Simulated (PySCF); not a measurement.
**Si3NH9: core binding energies at several levels of theory**

How much do the core binding energies of Si3NH9 (`[SiH3]N([SiH3])[SiH3]`) depend on the level of theory, and what does each level cost?

The runs use PySCF 2.14.0, with density-fitted response routines of our own; the level of theory stands in each step. All values are computed, except where a source is named. Atoms are numbered from 0 throughout.

**The experiment to reproduce.**

From Beach, A photoelectron spectroscopic study of bonding in inorganic and organometallic compounds, PhD thesis, LBL 1985, for the gas: N1s binding energy of N1 403.91 eV; Si2p binding energy of Si0 107.47 eV.

How close the calculation comes is told below.

### 1 Starting geometry

13 atoms, charge 0, multiplicity 1; geometry from: GFN2-xTB. The atoms were then displaced at random by about 0.01 Å, so the start is not that level's minimum.

Bonds of the start (Å): Si0–N1 1.73, N1–Si2 1.76, N1–Si3 1.77, Si0–H4 1.49, Si0–H5 1.47, Si0–H6 1.46, Si2–H7 1.45, Si2–H8 1.44, Si2–H9 1.48, Si3–H10 1.48, Si3–H11 1.46, Si3–H12 1.41.

### 2 Optimising the geometry at PBE0-D3(BJ)/def2-SVP

Job settings and geometry (Å):

```
{"job": {"xc": "PBE0", "basis": "def2-SVP", "d3": "d3bj", "grid": 1, "shake": 0.01, "kind": "geom"}, "charge": 0, "multiplicity": 1}
Si     0.311010     1.624620     0.552810
N      0.021690     0.031470    -0.060030
Si    -1.622150    -0.509810    -0.370290
Si     1.348390    -1.134100     0.039330
H     -0.674880     2.524940    -0.119270
H      0.097310     1.694270     2.001130
H      1.670190     2.028230     0.210400
H     -2.332940     0.624980    -0.921600
H     -1.530710    -1.601130    -1.302540
H     -2.232800    -0.968340     0.893060
H      1.346760    -1.742680     1.388890
H      1.063090    -2.161280    -0.958490
H      2.540870    -0.428060    -0.242300
```

Run with:

```
OMP_NUM_THREADS=1 python probes_run.py task.json out
```

The driver reads the jobs from task.json and runs them one after another.

The program printed:

```text
step   0  E = -927.92563267  max force = 0.038469
step   1  E = -927.93351345  max force = 0.006756
step   2  E = -927.93384638  max force = 0.001869
step   3  E = -927.93386040  max force = 0.000382
optimisation converged
```

Run time: 13 s. Hardware: 1 thread of Intel Xeon 6975P-C, shared host; peak memory 0.48 GiB.

The steps of the relaxation:

| step | energy from step 0 (eV) | largest force component (eV/Å) |
| --- | --- | --- |
| 0 | 0.0000 | 1.9782 |
| 1 | -0.2144 | 0.3474 |
| 2 | -0.2235 | 0.0961 |
| 3 | -0.2239 | 0.0196 |

Distances of close pairs at the start and the end, largest changes first:

| bond | before (Å) | after (Å) | change (Å) |
| --- | --- | --- | --- |
| Si3–H12 | 1.414 | 1.493 | +0.079 |
| Si2–H8 | 1.438 | 1.492 | +0.054 |
| Si2–H7 | 1.448 | 1.493 | +0.045 |
| Si0–H6 | 1.459 | 1.493 | +0.034 |
| Si3–H11 | 1.460 | 1.493 | +0.033 |
| Si0–H5 | 1.466 | 1.497 | +0.031 |
| Si0–N1 | 1.731 | 1.758 | +0.026 |
| Si2–H9 | 1.476 | 1.497 | +0.021 |

The end geometry stands in the next job.

| at the end point | value |
| --- | --- |
| rotational constants (GHz, main isotopes) | 3.054, 3.033, 1.608 |
| dipole moment (D) | 0.13 |

### 3 X-ray photoelectron lines: SCAN, X2C

Job settings and geometry (Å):

```
{"job": {"kind": "xps"}, "charge": 0, "multiplicity": 1}
Si     0.236772     1.782750     0.611010
N     -0.020244     0.144909     0.027709
Si    -1.653576    -0.395964    -0.331915
Si     1.300414    -1.014875     0.070708
H     -0.751920     2.688340    -0.046220
H      0.059881     1.897509     2.093040
H      1.629356     2.201868     0.274336
H     -2.423357     0.743279    -0.913626
H     -1.583241    -1.524874    -1.305576
H     -2.379881    -0.874678     0.886630
H      1.439725    -1.675386     1.407151
H      1.043810    -2.074242    -0.949119
H      2.578373    -0.304051    -0.228606
```

With the program's defaults for keys left out, this is: delta-SCF UKS SCAN, pcX-2 on the ionised atom, pcseg-1 elsewhere, spin-free X2C.

The program printed:

```text
ground state, core basis on atom 0 (Si), 155 functions
  cycle   1  E = -930.33865211  |g| = 5.09e-01
  cycle   2  E = -930.18369122  |g| = 9.35e-01
  cycle   3  E = -930.39157977  |g| = 9.52e-02
  cycle   4  E = -930.39422490  |g| = 2.20e-02
  cycle   5  E = -930.39437014  |g| = 3.43e-03
  cycle   6  E = -930.39437344  |g| = 1.06e-03
  cycle   7  E = -930.39437206  |g| = 2.69e-04
  E(ground) = -930.45082221 Eh
hole in Si 1s of atom 0
  cycle   1  E = -861.45295497  |g| = 4.35e+00
  cycle   2  E = -861.51986838  |g| = 2.14e+00
  cycle   3  E = -862.18896176  |g| = 7.23e-01
  cycle   4  E = -862.46359294  |g| = 2.98e-01
  cycle   5  E = -862.49501445  |g| = 1.71e-01
  cycle   6  E = -862.50918490  |g| = 3.08e-02
  cycle   7  E = -862.50957855  |g| = 7.11e-03
  cycle   8  E = -862.50961092  |g| = 1.74e-03
  cycle   9  E = -862.50960794  |g| = 3.25e-04
  E(ion) = -862.57381470 Eh   <S^2> = 0.7523   hole on atom = 1.000   binding energy = 1847.027 eV
hole in Si 2p of atom 0
  cycle   1  E = -926.11275344  |g| = 1.24e+00
  cycle   2  E = -926.00155208  |g| = 1.08e+00
  cycle   3  E = -926.39922107  |g| = 2.51e-01
  cycle   4  E = -926.42735714  |g| = 1.38e-01
  cycle   5  E = -926.43496767  |g| = 5.80e-02
  cycle   6  E = -926.43673912  |g| = 5.88e-03
  cycle   7  E = -926.43675534  |g| = 1.94e-03
  cycle   8  E = -926.43675629  |g| = 1.92e-04
  E(ion) = -926.50344629 Eh   <S^2> = 0.7517   hole on atom = 1.003   binding energy = 107.414 eV
  2p3/2 = 107.186 eV   2p1/2 = 107.810 eV
ground state, core basis on atom 1 (N), 144 functions
  cycle   1  E = -930.31474817  |g| = 7.46e-02
  cycle   2  E = -930.31477396  |g| = 1.94e-02
  cycle   3  E = -930.31470401  |g| = 2.75e-02
  cycle   4  E = -930.31489428  |g| = 6.26e-03
  cycle   5  E = -930.31490184  |g| = 4.85e-04
  E(ground) = -930.41051096 Eh
hole in N 1s of atom 1
  cycle   1  E = -914.73666114  |g| = 1.88e+00
  cycle   2  E = -913.78299029  |g| = 2.24e+00
  cycle   3  E = -915.39598854  |g| = 4.38e-01
  cycle   4  E = -915.46498154  |g| = 1.23e-01
  cycle   5  E = -915.47216292  |g| = 1.41e-02
  cycle   6  E = -915.47230249  |g| = 5.12e-03
  cycle   7  E = -915.47232598  |g| = 1.24e-03
  cycle   8  E = -915.47232599  |g| = 2.97e-04
  E(ion) = -915.56569091 Eh   <S^2> = 0.7673   hole on atom = 1.000   binding energy = 403.948 eV
```

Wall time 11 s (1 thread of Intel Xeon 6975P-C, shared host); peak memory 0.48 GiB.

Binding energies by hole, beside the orbital energy of the ground state; the difference holds orbital relaxation and, for a density functional, its self-interaction error:

| hole | stands for | environment | ΔSCF (eV; 2p as the shell's mean) | −ε (eV) | ⟨S²⟩ | measured (eV) |
| --- | --- | --- | --- | --- | --- | --- |
| Si1s on Si0 | Si0, Si2, Si3 | silicon bonded to N, 3 H | 1847.03 | 1793.8 | 0.752 | – |
| Si2p on Si0 | Si0, Si2, Si3 | silicon bonded to N, 3 H | 107.39 | 96.6 | 0.752 | 107.47 |
| N1s on N1 | N1 | nitrogen bonded to 3 Si | 403.95 | 385.8 | 0.767 | 403.91 |

Measured: gas; Beach, A photoelectron spectroscopic study of bonding in inorganic and organometallic compounds, PhD thesis, LBL 1985.

Each hole run stands for the others of its class of like atoms.

With the spin-orbit splitting: Si0 2p3/2 107.19, 2p1/2 107.81 eV. The table gives each 2p level as the mean over the whole 2p shell (two parts 2p3/2, one part 2p1/2), which differs a little from the single hole in the log.

### 4 Core-electron binding energies: r2SCAN, X2C

Same as in step 3 but for these lines:

```diff
@@ -1,2 +1,2 @@
-{"job": {"kind": "xps"}, "charge": 0, "multiplicity": 1}
+{"job": {"kind": "xps", "xc": "r2SCAN"}, "charge": 0, "multiplicity": 1}
 Si     0.236772     1.782750     0.611010
```

Method: delta-SCF UKS r2SCAN, pcX-2 on the ionised atom, pcseg-1 elsewhere, spin-free X2C.

The program printed:

```text
ground state, core basis on atom 0 (Si), 155 functions
  cycle   1  E = -930.23699704  |g| = 4.44e-01
  cycle   2  E = -930.12661429  |g| = 8.05e-01
  cycle   3  E = -930.27597594  |g| = 8.82e-02
  cycle   4  E = -930.27814082  |g| = 1.80e-02
  cycle   5  E = -930.27825060  |g| = 1.98e-03
  cycle   6  E = -930.27825255  |g| = 4.61e-04
  E(ground) = -930.28211702 Eh
hole in Si 1s of atom 0
  cycle   1  E = -861.34211554  |g| = 4.35e+00
  cycle   2  E = -861.46313345  |g| = 2.09e+00
  cycle   3  E = -862.10292765  |g| = 7.17e-01
  cycle   4  E = -862.35722042  |g| = 3.22e-01
  cycle   5  E = -862.39401371  |g| = 1.85e-01
  cycle   6  E = -862.41081222  |g| = 1.83e-02
  cycle   7  E = -862.41094645  |g| = 4.84e-03
  cycle   8  E = -862.41096196  |g| = 6.52e-04
  cycle   9  E = -862.41096187  |g| = 2.61e-04
  E(ion) = -862.41545742 Eh   <S^2> = 0.7524   hole on atom = 1.000   binding energy = 1846.746 eV
hole in Si 2p of atom 0
  cycle   1  E = -926.00176710  |g| = 1.22e+00
  cycle   2  E = -925.91526867  |g| = 1.06e+00
  cycle   3  E = -926.29392027  |g| = 2.44e-01
  cycle   4  E = -926.31983408  |g| = 1.43e-01
  cycle   5  E = -926.32782168  |g| = 5.87e-02
  cycle   6  E = -926.32960451  |g| = 5.39e-03
  cycle   7  E = -926.32962199  |g| = 1.01e-03
  cycle   8  E = -926.32962150  |g| = 2.79e-04
  E(ion) = -926.33358255 Eh   <S^2> = 0.7524   hole on atom = 1.002   binding energy = 107.445 eV
  2p3/2 = 107.214 eV   2p1/2 = 107.835 eV
ground state, core basis on atom 1 (N), 144 functions
  cycle   1  E = -930.22454278  |g| = 8.31e-02
  cycle   2  E = -930.22386376  |g| = 6.36e-02
  cycle   3  E = -930.22410120  |g| = 5.63e-02
  cycle   4  E = -930.22479497  |g| = 2.82e-03
  cycle   5  E = -930.22479828  |g| = 2.97e-04
  E(ground) = -930.23048290 Eh
hole in N 1s of atom 1
  cycle   1  E = -914.65557840  |g| = 1.88e+00
  cycle   2  E = -913.67760111  |g| = 2.25e+00
  cycle   3  E = -915.31111614  |g| = 4.14e-01
  cycle   4  E = -915.37479905  |g| = 1.27e-01
  cycle   5  E = -915.38255101  |g| = 1.11e-02
  cycle   6  E = -915.38264277  |g| = 4.00e-03
  cycle   7  E = -915.38265701  |g| = 7.50e-04
  cycle   8  E = -915.38265765  |g| = 2.21e-04
  E(ion) = -915.38804547 Eh   <S^2> = 0.7640   hole on atom = 1.000   binding energy = 403.883 eV
```

Wall time 11 s (1 thread of Intel Xeon 6975P-C, shared host); peak memory 0.48 GiB.

Binding energies by hole, beside the orbital energy of the ground state; the difference holds orbital relaxation and, for a density functional, its self-interaction error:

| hole | stands for | environment | ΔSCF (eV; 2p as the shell's mean) | −ε (eV) | ⟨S²⟩ | measured (eV) |
| --- | --- | --- | --- | --- | --- | --- |
| Si1s on Si0 | Si0, Si2, Si3 | silicon bonded to N, 3 H | 1846.75 | 1795.4 | 0.752 | – |
| Si2p on Si0 | Si0, Si2, Si3 | silicon bonded to N, 3 H | 107.42 | 96.7 | 0.752 | 107.47 |
| N1s on N1 | N1 | nitrogen bonded to 3 Si | 403.88 | 385.3 | 0.764 | 403.91 |

Measured: gas; Beach, A photoelectron spectroscopic study of bonding in inorganic and organometallic compounds, PhD thesis, LBL 1985.

Each hole run stands for the others of its class of like atoms.

With the spin-orbit splitting: Si0 2p3/2 107.21, 2p1/2 107.84 eV. The table gives each 2p level as the mean over the whole 2p shell (two parts 2p3/2, one part 2p1/2), which differs a little from the single hole in the log.

### 5 Core-electron binding energies: B3LYP, X2C

Same as in step 4 but for these lines:

```diff
@@ -1,2 +1,2 @@
-{"job": {"kind": "xps", "xc": "r2SCAN"}, "charge": 0, "multiplicity": 1}
+{"job": {"kind": "xps", "xc": "B3LYP"}, "charge": 0, "multiplicity": 1}
 Si     0.236772     1.782750     0.611010
```

Method: delta-SCF UKS B3LYP, pcX-2 on the ionised atom, pcseg-1 elsewhere, spin-free X2C.

The program printed:

```text
ground state, core basis on atom 0 (Si), 155 functions
  cycle   1  E = -930.43641472  |g| = 4.45e-01
  cycle   2  E = -930.35600525  |g| = 7.34e-01
  cycle   3  E = -930.47649846  |g| = 7.10e-02
  cycle   4  E = -930.47785040  |g| = 1.37e-02
  cycle   5  E = -930.47790469  |g| = 1.30e-03
  cycle   6  E = -930.47790518  |g| = 2.56e-04
  E(ground) = -930.47759504 Eh
hole in Si 1s of atom 0
  cycle   1  E = -861.57509692  |g| = 4.39e+00
  cycle   2  E = -861.91705785  |g| = 2.00e+00
  cycle   3  E = -862.47538633  |g| = 5.83e-01
  cycle   4  E = -862.61105987  |g| = 2.82e-01
  cycle   5  E = -862.64311791  |g| = 1.20e-01
  cycle   6  E = -862.65007106  |g| = 9.75e-03
  cycle   7  E = -862.65011344  |g| = 2.49e-03
  cycle   8  E = -862.65011705  |g| = 3.19e-04
  E(ion) = -862.64976998 Eh   <S^2> = 0.7518   hole on atom = 1.000   binding energy = 1845.689 eV
hole in Si 2p of atom 0
  cycle   1  E = -926.20513984  |g| = 1.23e+00
  cycle   2  E = -926.22339134  |g| = 9.70e-01
  cycle   3  E = -926.51454052  |g| = 1.80e-01
  cycle   4  E = -926.52676568  |g| = 1.09e-01
  cycle   5  E = -926.53155845  |g| = 3.65e-02
  cycle   6  E = -926.53222690  |g| = 2.77e-03
  cycle   7  E = -926.53223292  |g| = 4.82e-04
  E(ion) = -926.53189272 Eh   <S^2> = 0.7520   hole on atom = 1.002   binding energy = 107.368 eV
  2p3/2 = 107.142 eV   2p1/2 = 107.761 eV
ground state, core basis on atom 1 (N), 144 functions
  cycle   1  E = -930.42307266  |g| = 5.75e-02
  cycle   2  E = -930.42275170  |g| = 4.81e-02
  cycle   3  E = -930.42307335  |g| = 3.09e-02
  cycle   4  E = -930.42327350  |g| = 2.44e-03
  cycle   5  E = -930.42327599  |g| = 2.39e-04
  E(ground) = -930.42285831 Eh
hole in N 1s of atom 1
  cycle   1  E = -914.86031507  |g| = 1.89e+00
  cycle   2  E = -914.09482609  |g| = 2.17e+00
  cycle   3  E = -915.54363403  |g| = 3.38e-01
  cycle   4  E = -915.58413613  |g| = 7.98e-02
  cycle   5  E = -915.58681486  |g| = 4.95e-03
  cycle   6  E = -915.58683045  |g| = 1.49e-03
  cycle   7  E = -915.58683190  |g| = 4.72e-04
  E(ion) = -915.58640881 Eh   <S^2> = 0.7592   hole on atom = 1.000   binding energy = 403.720 eV
```

Run time: 13 s. Hardware: 1 thread of Intel Xeon 6975P-C, shared host; peak memory 0.58 GiB.

The holes in one table. −ε is the ground-state orbital energy:

| hole | stands for | environment | ΔSCF (eV; 2p as the shell's mean) | −ε (eV) | ⟨S²⟩ | measured (eV) |
| --- | --- | --- | --- | --- | --- | --- |
| Si1s on Si0 | Si0, Si2, Si3 | silicon bonded to N, 3 H | 1845.69 | 1803.3 | 0.752 | – |
| Si2p on Si0 | Si0, Si2, Si3 | silicon bonded to N, 3 H | 107.35 | 99.2 | 0.752 | 107.47 |
| N1s on N1 | N1 | nitrogen bonded to 3 Si | 403.72 | 389.4 | 0.759 | 403.91 |

Measured: gas; Beach, A photoelectron spectroscopic study of bonding in inorganic and organometallic compounds, PhD thesis, LBL 1985.

Each hole run stands for the others of its class of like atoms.

With the spin-orbit splitting: Si0 2p3/2 107.14, 2p1/2 107.76 eV. The table gives each 2p level as the mean over the whole 2p shell (two parts 2p3/2, one part 2p1/2), which differs a little from the single hole in the log.

### 6 Core holes by ΔSCF: PBE0, X2C

Same as in step 5 but for these lines:

```diff
@@ -1,2 +1,2 @@
-{"job": {"kind": "xps", "xc": "B3LYP"}, "charge": 0, "multiplicity": 1}
+{"job": {"kind": "xps", "xc": "PBE0"}, "charge": 0, "multiplicity": 1}
 Si     0.236772     1.782750     0.611010
```

With the program's defaults for keys left out, this is: delta-SCF UKS PBE0, pcX-2 on the ionised atom, pcseg-1 elsewhere, spin-free X2C.

The program printed:

```text
ground state, core basis on atom 0 (Si), 155 functions
  cycle   1  E = -929.92834728  |g| = 3.72e-01
  cycle   2  E = -929.88604840  |g| = 5.63e-01
  cycle   3  E = -929.95681890  |g| = 5.45e-02
  cycle   4  E = -929.95758009  |g| = 1.11e-02
  cycle   5  E = -929.95761479  |g| = 7.26e-04
  cycle   6  E = -929.95761597  |g| = 1.76e-04
  E(ground) = -929.95742642 Eh
hole in Si 1s of atom 0
  cycle   1  E = -861.08634644  |g| = 4.38e+00
  cycle   2  E = -861.55151104  |g| = 1.86e+00
  cycle   3  E = -862.03426482  |g| = 5.03e-01
  cycle   4  E = -862.13515563  |g| = 2.31e-01
  cycle   5  E = -862.15735425  |g| = 9.26e-02
  cycle   6  E = -862.16149067  |g| = 7.57e-03
  cycle   7  E = -862.16151684  |g| = 1.78e-03
  cycle   8  E = -862.16151868  |g| = 2.83e-04
  E(ion) = -862.16128912 Eh   <S^2> = 0.7518   hole on atom = 1.000   binding energy = 1844.827 eV
hole in Si 2p of atom 0
  cycle   1  E = -925.69814569  |g| = 1.22e+00
  cycle   2  E = -925.76762557  |g| = 8.90e-01
  cycle   3  E = -926.01121200  |g| = 1.56e-01
  cycle   4  E = -926.02093883  |g| = 8.87e-02
  cycle   5  E = -926.02412240  |g| = 3.15e-02
  cycle   6  E = -926.02461462  |g| = 2.29e-03
  cycle   7  E = -926.02461719  |g| = 5.18e-04
  cycle   8  E = -926.02461846  |g| = 1.71e-04
  E(ion) = -926.02439047 Eh   <S^2> = 0.7525   hole on atom = 1.002   binding energy = 107.023 eV
  2p3/2 = 106.797 eV   2p1/2 = 107.413 eV
ground state, core basis on atom 1 (N), 144 functions
  cycle   1  E = -929.90351569  |g| = 7.52e-02
  cycle   2  E = -929.90329980  |g| = 4.10e-02
  cycle   3  E = -929.90332507  |g| = 4.07e-02
  cycle   4  E = -929.90368173  |g| = 1.51e-03
  cycle   5  E = -929.90368133  |g| = 1.32e-04
  E(ground) = -929.90342311 Eh
hole in N 1s of atom 1
  cycle   1  E = -914.35019626  |g| = 1.89e+00
  cycle   2  E = -913.72549275  |g| = 2.06e+00
  cycle   3  E = -915.04004072  |g| = 3.23e-01
  cycle   4  E = -915.07786165  |g| = 7.23e-02
  cycle   5  E = -915.08006952  |g| = 4.20e-03
  cycle   6  E = -915.08008567  |g| = 1.60e-03
  cycle   7  E = -915.08008764  |g| = 5.49e-04
  cycle   8  E = -915.08008858  |g| = 1.01e-04
  E(ion) = -915.07977579 Eh   <S^2> = 0.7618   hole on atom = 1.000   binding energy = 403.372 eV
```

It took 14 s on 1 thread of Intel Xeon 6975P-C, shared host; peak memory 0.58 GiB.

Binding energies by hole, beside the orbital energy of the ground state; the difference holds orbital relaxation and, for a density functional, its self-interaction error:

| hole | stands for | environment | ΔSCF (eV; 2p as the shell's mean) | −ε (eV) | ⟨S²⟩ | measured (eV) |
| --- | --- | --- | --- | --- | --- | --- |
| Si1s on Si0 | Si0, Si2, Si3 | silicon bonded to N, 3 H | 1844.83 | 1807.0 | 0.752 | – |
| Si2p on Si0 | Si0, Si2, Si3 | silicon bonded to N, 3 H | 107.00 | 99.9 | 0.753 | 107.47 |
| N1s on N1 | N1 | nitrogen bonded to 3 Si | 403.37 | 391.3 | 0.762 | 403.91 |

Measured: gas; Beach, A photoelectron spectroscopic study of bonding in inorganic and organometallic compounds, PhD thesis, LBL 1985.

Each hole run stands for the others of its class of like atoms.

With the spin-orbit splitting: Si0 2p3/2 106.80, 2p1/2 107.41 eV. The table gives each 2p level as the mean over the whole 2p shell (two parts 2p3/2, one part 2p1/2), which differs a little from the single hole in the log.

### 7 Core holes by ΔSCF: PBE, X2C

Same as in step 6 but for these lines:

```diff
@@ -1,2 +1,2 @@
-{"job": {"kind": "xps", "xc": "PBE0"}, "charge": 0, "multiplicity": 1}
+{"job": {"kind": "xps", "xc": "PBE"}, "charge": 0, "multiplicity": 1}
 Si     0.236772     1.782750     0.611010
```

Level: delta-SCF UKS PBE, pcX-2 on the ionised atom, pcseg-1 elsewhere, spin-free X2C.

The program printed:

```text
ground state, core basis on atom 0 (Si), 155 functions
  cycle   1  E = -929.81193467  |g| = 4.83e-01
  cycle   2  E = -929.61271802  |g| = 1.03e+00
  cycle   3  E = -929.86042492  |g| = 1.12e-01
  cycle   4  E = -929.86398340  |g| = 2.08e-02
  cycle   5  E = -929.86412988  |g| = 4.07e-03
  cycle   6  E = -929.86413813  |g| = 6.26e-04
  cycle   7  E = -929.86413930  |g| = 1.15e-04
  E(ground) = -929.86386252 Eh
hole in Si 1s of atom 0
  cycle   1  E = -861.02569711  |g| = 4.42e+00
  cycle   2  E = -860.39694705  |g| = 2.53e+00
  cycle   3  E = -861.41488084  |g| = 1.00e+00
  cycle   4  E = -862.05675701  |g| = 2.97e-01
  cycle   5  E = -862.10910180  |g| = 5.55e-02
  cycle   6  E = -862.11079541  |g| = 1.39e-02
  cycle   7  E = -862.11088435  |g| = 7.85e-03
  cycle   8  E = -862.11091490  |g| = 3.23e-03
  cycle   9  E = -862.11092027  |g| = 4.71e-04
  E(ion) = -862.11059715 Eh   <S^2> = 0.7514   hole on atom = 1.000   binding energy = 1843.660 eV
hole in Si 2p of atom 0
  cycle   1  E = -925.61310262  |g| = 1.23e+00
  cycle   2  E = -925.23987644  |g| = 1.31e+00
  cycle   3  E = -925.88051105  |g| = 3.08e-01
  cycle   4  E = -925.92565350  |g| = 1.92e-01
  cycle   5  E = -925.93829225  |g| = 9.93e-02
  cycle   6  E = -925.94328390  |g| = 9.53e-03
  cycle   7  E = -925.94334041  |g| = 1.31e-03
  cycle   8  E = -925.94334194  |g| = 3.94e-04
  E(ion) = -925.94302199 Eh   <S^2> = 0.7516   hole on atom = 1.002   binding energy = 106.692 eV
  2p3/2 = 106.456 eV   2p1/2 = 107.080 eV
ground state, core basis on atom 1 (N), 144 functions
  cycle   1  E = -929.80884308  |g| = 9.46e-02
  cycle   2  E = -929.80785847  |g| = 7.39e-02
  cycle   3  E = -929.80781786  |g| = 7.76e-02
  cycle   4  E = -929.80912604  |g| = 5.67e-03
  cycle   5  E = -929.80913938  |g| = 6.30e-04
  cycle   6  E = -929.80914089  |g| = 1.18e-04
  E(ground) = -929.80875975 Eh
hole in N 1s of atom 1
  cycle   1  E = -914.26583471  |g| = 1.90e+00
  cycle   2  E = -912.87571541  |g| = 2.51e+00
  cycle   3  E = -914.90415478  |g| = 4.63e-01
  cycle   4  E = -914.98040734  |g| = 1.79e-01
  cycle   5  E = -914.99643389  |g| = 1.74e-02
  cycle   6  E = -914.99667505  |g| = 4.20e-03
  cycle   7  E = -914.99668514  |g| = 5.74e-04
  cycle   8  E = -914.99668592  |g| = 1.42e-04
  E(ion) = -914.99625380 Eh   <S^2> = 0.7595   hole on atom = 1.000   binding energy = 403.069 eV
```

Run time: 7.3 s. Hardware: 1 thread of Intel Xeon 6975P-C, shared host; peak memory 0.49 GiB.

Binding energies by hole, beside the orbital energy of the ground state; the difference holds orbital relaxation and, for a density functional, its self-interaction error:

| hole | stands for | environment | ΔSCF (eV; 2p as the shell's mean) | −ε (eV) | ⟨S²⟩ | measured (eV) |
| --- | --- | --- | --- | --- | --- | --- |
| Si1s on Si0 | Si0, Si2, Si3 | silicon bonded to N, 3 H | 1843.66 | 1783.9 | 0.751 | – |
| Si2p on Si0 | Si0, Si2, Si3 | silicon bonded to N, 3 H | 106.66 | 94.4 | 0.752 | 107.47 |
| N1s on N1 | N1 | nitrogen bonded to 3 Si | 403.07 | 380.5 | 0.760 | 403.91 |

Measured: gas; Beach, A photoelectron spectroscopic study of bonding in inorganic and organometallic compounds, PhD thesis, LBL 1985.

Each hole run stands for the others of its class of like atoms.

With the spin-orbit splitting: Si0 2p3/2 106.46, 2p1/2 107.08 eV. The table gives each 2p level as the mean over the whole 2p shell (two parts 2p3/2, one part 2p1/2), which differs a little from the single hole in the log.

(Part 1 of 3 ends here.)
